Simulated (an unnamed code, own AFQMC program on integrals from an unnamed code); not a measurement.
**C2H9FGeN2Si (singlet): quantum Monte Carlo beside coupled cluster, def2-SVP**

Aim: compute C2H9FGeN2Si (singlet) with auxiliary-field quantum Monte Carlo on the same integrals as coupled cluster, and set the energies side by side.

Method: def2-SVP, frozen cores; program: unnamed code, Gaussian basis, and an in-house AFQMC program on its integrals; all values are calculated.

The runs, in order: PBE (unrestricted); CCSD(T) on RHF; r2SCAN (unrestricted); CCSD(T) on RHF; PBE0 (unrestricted); MP2 on RHF; B3LYP (unrestricted); wB97M-V (unrestricted); B2PLYP (unrestricted); Phaseless AFQMC, CISD trial on RHF; Phaseless AFQMC, single-determinant trial on RHF; UHF.

1 further run of the same task is left out (it didn't finish).

## (1) The system

The geometry is a PBE0/def2-SVP stationary point (not a proven minimum). No spin-orbit coupling is included. The filled d shell of Ge may be among the frozen orbitals whatever the setting's name suggests; the logs give the count.

16 atoms, charge 0, spin multiplicity 1.

Atoms are counted from 1 here; the program's logs count them from 0.

Bond lengths: N1–Ge2 1.839 Å, N1–H8 1.017 Å, N1–H9 1.017 Å, Ge2–C3 1.954 Å, Ge2–H10 1.541 Å, Ge2–H11 1.540 Å, C3–C4 1.345 Å, C3–H12 1.100 Å, C4–Si5 1.863 Å, C4–H13 1.101 Å, Si5–N6 1.712 Å, Si5–F7 1.636 Å, Si5–H14 1.488 Å, N6–H15 1.013 Å, N6–H16 1.014 Å. Angles: Ge2–N1–H8 114.5°, Ge2–N1–H9 114.7°, H8–N1–H9 108.4°, N1–Ge2–C3 115.0°, N1–Ge2–H10 105.4°, N1–Ge2–H11 107.7°, C3–Ge2–H10 109.9°, C3–Ge2–H11 107.0°, H10–Ge2–H11 111.9°, Ge2–C3–C4 123.5°, Ge2–C3–H12 118.4°, C4–C3–H12 118.1°, C3–C4–Si5 123.2°, C3–C4–H13 118.7°, Si5–C4–H13 118.1°, C4–Si5–N6 109.1°, C4–Si5–F7 105.9°, C4–Si5–H14 115.1° and more.

## (2) PBE (unrestricted)

in.yaml reads:

```yaml
crystal:
  periodic: [false, false, false]
  atoms:
    - {symbol: N, position_ang: [0.443996, -2.221269, -2.552967]}
    - {symbol: Ge, position_ang: [0.067937, -2.235208, -0.752399]}
    - {symbol: C, position_ang: [-0.304830, -0.482415, 0.027609]}
    - {symbol: C, position_ang: [0.467532, 0.090393, 0.967817]}
    - {symbol: Si, position_ang: [0.104945, 1.761890, 1.705723]}
    - {symbol: N, position_ang: [-0.878777, 2.650657, 0.622692]}
    - {symbol: F, position_ang: [1.560521, 2.449263, 1.997473]}
    - {symbol: H, position_ang: [-0.358271, -2.036972, -3.149668]}
    - {symbol: H, position_ang: [1.197375, -1.594674, -2.824828]}
    - {symbol: H, position_ang: [-1.162155, -3.150429, -0.597330]}
    - {symbol: H, position_ang: [1.300001, -2.800942, -0.021294]}
    - {symbol: H, position_ang: [-1.187622, 0.070739, -0.326066]}
    - {symbol: H, position_ang: [1.351931, -0.455018, 1.330723]}
    - {symbol: H, position_ang: [-0.587176, 1.734703, 3.022331]}
    - {symbol: H, position_ang: [-1.421696, 3.442826, 0.946059]}
    - {symbol: H, position_ang: [-0.616611, 2.753957, -0.351375]}
basis:
  gaussian: {orbitals: def2-SVP}
magnetization: {spin_polarized: true, initial_magnetization: 0}
hamiltonian: {xc: {name: PBE}}
output: {orbitals: {seedname: orbitals}}
```

The run is started by

```console
$ dft run in.yaml --threads 2 --pin off --events-out ev --progress --plain --max-ram 11520MiB --backend cpu
```

The log of the run:

```text
Functional definition: PBE
  name "PBE"
  cite "Perdew, Burke & Ernzerhof, Phys. Rev. Lett. 77, 3865 (1996) doi:10.1103/PhysRevLett.77.3865"
  parent pbe
  parameter kappa = 0.804
  parameter beta = 0.06672455060314922
  exchange = pbe_x(kappa = kappa, mu = beta*pi^2/3)
  correlation = pbe_c(beta = beta)
1877 factors; their error is unknown
mean field evaluation 1: about -72257.3015 eV, gradient 7.1e1 eV
mean field evaluation 2: about -72195.7887 eV, gradient 1.3e2 eV
mean field evaluation 4: about -72277.2895 eV, gradient 1.3e1 eV
mean field evaluation 8: about -72278.0687 eV, gradient 1.7e-1 eV
mean field evaluation 16: about -72277.9505 eV, gradient 9.5e-4 eV
mean field -72277.95050986 eV, -2656.1656894831 hartree, gradient 2.5e-5 eV, S^2 0.000000; 0 other end points of the search recorded, 0 dependent functions left out
reference -72277.95055941 eV, -2656.1656913039 hartree; 45, 45 occupied and 120, 120 virtual orbitals, 1877 factors
Total energy: -72277.95055941 eV, -2656.1656913039 hartree
```

Run time: 4.7 s. Hardware: 2 threads of AMD EPYC 7R13 (Zen 3), shared host; peak memory 0.73 GiB.

From the report: ⟨S²⟩ of the determinant 0.000 (pure singlet: 0.00).

## (3) CCSD(T) on RHF

in.yaml: that of step 2 with these lines changed.

```diff
@@ -21,4 +21,3 @@
   gaussian: {orbitals: def2-SVP}
-magnetization: {spin_polarized: true, initial_magnetization: 0}
-hamiltonian: {xc: {name: PBE}}
-output: {orbitals: {seedname: orbitals}}
+magnetization: {spin_polarized: false}
+correlation: {method: ccsd_t, electrons: outside_noble_gas, hamiltonian_folder: ham}
```

The run is started by

```console
$ dft run in.yaml --threads 2 --pin off --events-out ev --progress --plain --max-ram 34560MiB --backend cuda --devices 0, --max-vram 37GiB
```

The log of the run, cut to the lines that bear on the results:

```text
Functional definition: HF
  name "HF"
  cite "Fock, Z. Phys. 61, 126 (1930) doi:10.1007/BF01340294"
  parent pbe
[...]
1652 factors; integrals over basis functions are off by at most 1.3e-3 eV
[...]
mean field -72195.18101155 eV, -2653.1239665233 hartree, gradient 8.4e-7 eV, S^2 0.000000; 0 other end points of the search recorded, 0 dependent functions left out; unrestricted orbitals would lower it
24 core orbitals not correlated: weight in the atoms' cores, before any rotation towards them, 0.998 or more for the frozen orbitals, at most 0.001 for the correlated occupied ones
reference -72195.18101155 eV, -2653.1239665233 hartree; 21, 21 occupied and 120, 120 virtual orbitals, 1652 factors
second order -26.69206715 eV of doubles, -0.00000000 eV of singles
cycle   1  -27.62740896 eV  change   -9.4e-1 eV  update   1.2e-1
[...]
cycle   9  -28.50303842 eV  change   -3.3e-6 eV  update   4.3e-5
perturbative correction -0.80394992 eV, -0.0295446145 hartree
Total energy: -72224.48799989 eV, -2654.2009784798 hartree
```

Wall time 4.8 s (1 × NVIDIA H100 80GB HBM3 with 2 threads of AMD EPYC 7R13 (Zen 3), shared host); peak host memory 0.81 GiB.

From the report: correlation -29.3070 eV; T1 0.012; largest double amplitude 0.06.

This run also writes the integrals to the folder ham.

## (4) r2SCAN (unrestricted)

in.yaml: that of step 3 with these lines changed.

```diff
@@ -21,3 +21,3 @@
   gaussian: {orbitals: def2-SVP}
-magnetization: {spin_polarized: false}
-correlation: {method: ccsd_t, electrons: outside_noble_gas, hamiltonian_folder: ham}
+magnetization: {spin_polarized: true, initial_magnetization: 0}
+hamiltonian: {xc: {name: r2SCAN}}
```

The run is started by

```console
$ dft run in.yaml --threads 2 --pin off --events-out ev --progress --plain --max-ram 11520MiB --backend cpu
```

The log of the run:

```text
Functional definition: r2SCAN
  name "r2SCAN"
  cite "Furness, Kaplan, Ning, Perdew & Sun, J. Phys. Chem. Lett. 11, 8208 (2020) doi:10.1021/acs.jpclett.0c02405"
  cite "Furness, Kaplan, Ning, Perdew & Sun, J. Phys. Chem. Lett. 11, 9248 (2020) doi:10.1021/acs.jpclett.0c03077"
  parent r2scan
  parameter k0 = 0.174
  parameter k1 = 0.065
  parameter a1 = 4.9479
  exchange = r2scan_x(k0 = k0, k1 = k1, a1 = a1)
  correlation = r2scan_c
1877 factors; their error is unknown
mean field evaluation 1: about -72278.3632 eV, gradient 6.4e1 eV
mean field evaluation 2: about -72247.9858 eV, gradient 9.9e1 eV
mean field evaluation 4: about -72294.8341 eV, gradient 7.6e0 eV
mean field evaluation 8: about -72295.1170 eV, gradient 2.6e-1 eV
mean field evaluation 16: about -72294.9980 eV, gradient 5.9e-4 eV
mean field -72294.99798484 eV, -2656.7921726334 hartree, gradient 7.9e-5 eV, S^2 0.000000; 0 other end points of the search recorded, 0 dependent functions left out
reference -72294.99799992 eV, -2656.7921731875 hartree; 45, 45 occupied and 120, 120 virtual orbitals, 1877 factors
Total energy: -72294.99799992 eV, -2656.7921731875 hartree
```

It took 10 s on 2 threads of AMD EPYC 7R13 (Zen 3), shared host; peak memory 0.73 GiB.

From the report: ⟨S²⟩ of the determinant 0.000 (pure singlet: 0.00).

## (5) CCSD(T) on RHF

in.yaml: that of step 4 with these lines changed.

```diff
@@ -20,4 +20,4 @@
 basis:
-  gaussian: {orbitals: def2-SVP}
-magnetization: {spin_polarized: true, initial_magnetization: 0}
-hamiltonian: {xc: {name: r2SCAN}}
+  gaussian: {orbitals: def2-TZVPP}
+magnetization: {spin_polarized: false}
+correlation: {method: ccsd_t, electrons: outside_noble_gas}
```

The run is started by

```console
$ dft run in.yaml --threads 2 --pin off --events-out ev --progress --plain --max-ram 34560MiB --backend cuda --devices 0, --max-vram 37GiB
```

The log of the run, cut to the lines that bear on the results:

```text
Functional definition: HF
  name "HF"
  cite "Fock, Z. Phys. 61, 126 (1930) doi:10.1007/BF01340294"
  parent pbe
[...]
2225 factors; integrals over basis functions are off by at most 1.1e-3 eV
[...]
mean field -72214.99436619 eV, -2653.8520938763 hartree, gradient 7.5e-6 eV, S^2 0.000000; 0 other end points of the search recorded, 0 dependent functions left out
24 core orbitals not correlated: weight in the atoms' cores, before any rotation towards them, 0.998 or more for the frozen orbitals, at most 0.002 for the correlated occupied ones
reference -72214.99436619 eV, -2653.8520938763 hartree; 21, 21 occupied and 326, 326 virtual orbitals, 2225 factors
second order -33.69643435 eV of doubles, -0.00000000 eV of singles
cycle   1  -34.16916905 eV  change   -4.7e-1 eV  update   1.2e-1
[...]
cycle   9  -35.13590544 eV  change   -2.2e-5 eV  update   4.8e-5
perturbative correction -1.37992188 eV, -0.0507111936 hartree
Total energy: -72251.51019351 eV, -2655.1940257789 hartree
```

Wall time 12 s (1 × NVIDIA H100 80GB HBM3 with 2 threads of AMD EPYC 7R13 (Zen 3), shared host); peak host memory 0.91 GiB.

From the report: correlation -36.5158 eV; T1 0.011; largest double amplitude 0.05.

## (6) PBE0 (unrestricted)

in.yaml: that of step 5 with these lines changed.

```diff
@@ -20,4 +20,5 @@
 basis:
-  gaussian: {orbitals: def2-TZVPP}
-magnetization: {spin_polarized: false}
-correlation: {method: ccsd_t, electrons: outside_noble_gas}
+  gaussian: {orbitals: def2-SVP}
+magnetization: {spin_polarized: true, initial_magnetization: 0}
+hamiltonian: {xc: {name: PBE0}}
+output: {orbitals: {seedname: orbitals}}
```

The run is started by

```console
$ dft run in.yaml --threads 2 --pin off --events-out ev --progress --plain --max-ram 11520MiB --backend cpu
```

The log of the run:

```text
Functional definition: PBE0
  name "PBE0"
  cite "Adamo & Barone, J. Chem. Phys. 110, 6158 (1999) doi:10.1063/1.478522"
  cite "Perdew, Burke & Ernzerhof, Phys. Rev. Lett. 77, 3865 (1996) doi:10.1103/PhysRevLett.77.3865"
  parent pbe
  parameter a = 0.25
  parameter kappa = 0.804
  parameter beta = 0.06672455060314922
  exchange = (1 - a)*pbe_x(kappa = kappa, mu = beta*pi^2/3) + a*exact_x
  correlation = pbe_c(beta = beta)
1652 factors; integrals over basis functions are off by at most 1.3e-3 eV
mean field evaluation 1: about -72267.8428 eV, gradient 5.7e1 eV
mean field evaluation 2: about -72257.3274 eV, gradient 7.3e1 eV
mean field evaluation 4: about -72280.6788 eV, gradient 3.4e0 eV
mean field evaluation 8: about -72280.9071 eV, gradient 1.6e-1 eV
mean field evaluation 16: about -72280.9072 eV, gradient 1.5e-4 eV
mean field -72280.90721828 eV, -2656.2743465131 hartree, gradient 6.3e-5 eV, S^2 0.000000; 0 other end points of the search recorded, 0 dependent functions left out
reference -72280.90725481 eV, -2656.2743478556 hartree; 45, 45 occupied and 120, 120 virtual orbitals, 1652 factors
Total energy: -72280.90725481 eV, -2656.2743478556 hartree
```

It took 7.5 s on 2 threads of AMD EPYC 7R13 (Zen 3), shared host; peak memory 0.8 GiB.

From the report: ⟨S²⟩ of the determinant 0.000 (pure singlet: 0.00).

## (7) MP2 on RHF

in.yaml: that of step 6 with these lines changed.

```diff
@@ -20,5 +20,4 @@
 basis:
-  gaussian: {orbitals: def2-SVP}
-magnetization: {spin_polarized: true, initial_magnetization: 0}
-hamiltonian: {xc: {name: PBE0}}
-output: {orbitals: {seedname: orbitals}}
+  gaussian: {orbitals: "def2-QZVPP.json"}
+magnetization: {spin_polarized: false}
+correlation: {method: mp2, electrons: outside_noble_gas}
```

The run is started by

```console
$ dft run in.yaml --threads 2 --pin off --events-out ev --progress --plain --max-ram 34560MiB --backend cuda --devices 0, --max-vram 37GiB
```

The log of the run:

```text
Functional definition: HF
  name "HF"
  cite "Fock, Z. Phys. 61, 126 (1930) doi:10.1007/BF01340294"
  parent pbe
  exchange = exact_x
  correlation = 0
4316 factors; integrals over basis functions are off by at most 9.4e-4 eV
mean field evaluation 1: about -72209.3167 eV, gradient 5.8e1 eV
mean field evaluation 2: about -72209.4975 eV, gradient 5.8e1 eV
mean field evaluation 4: about -72216.6768 eV, gradient 4.9e0 eV
mean field evaluation 8: about -72216.7616 eV, gradient 3.2e-1 eV
mean field -72216.76256614 eV, -2653.9170740260 hartree, gradient 3.7e-6 eV, S^2 0.000000; 0 other end points of the search recorded, 0 dependent functions left out
24 core orbitals not correlated: weight in the atoms' cores, before any rotation towards them, 0.998 or more for the frozen orbitals, at most 0.002 for the correlated occupied ones
reference -72216.76256614 eV, -2653.9170740260 hartree; 21, 21 occupied and 669, 669 virtual orbitals, 4316 factors
second order -36.24424024 eV of doubles, -0.00000000 eV of singles
Total energy: -72253.00680638 eV, -2655.2490252876 hartree
```

It took 7.5 s on 1 × NVIDIA H100 80GB HBM3 with 2 threads of AMD EPYC 7R13 (Zen 3), shared host; peak host memory 1.4 GiB.

(Continued in part 2 of 2.)
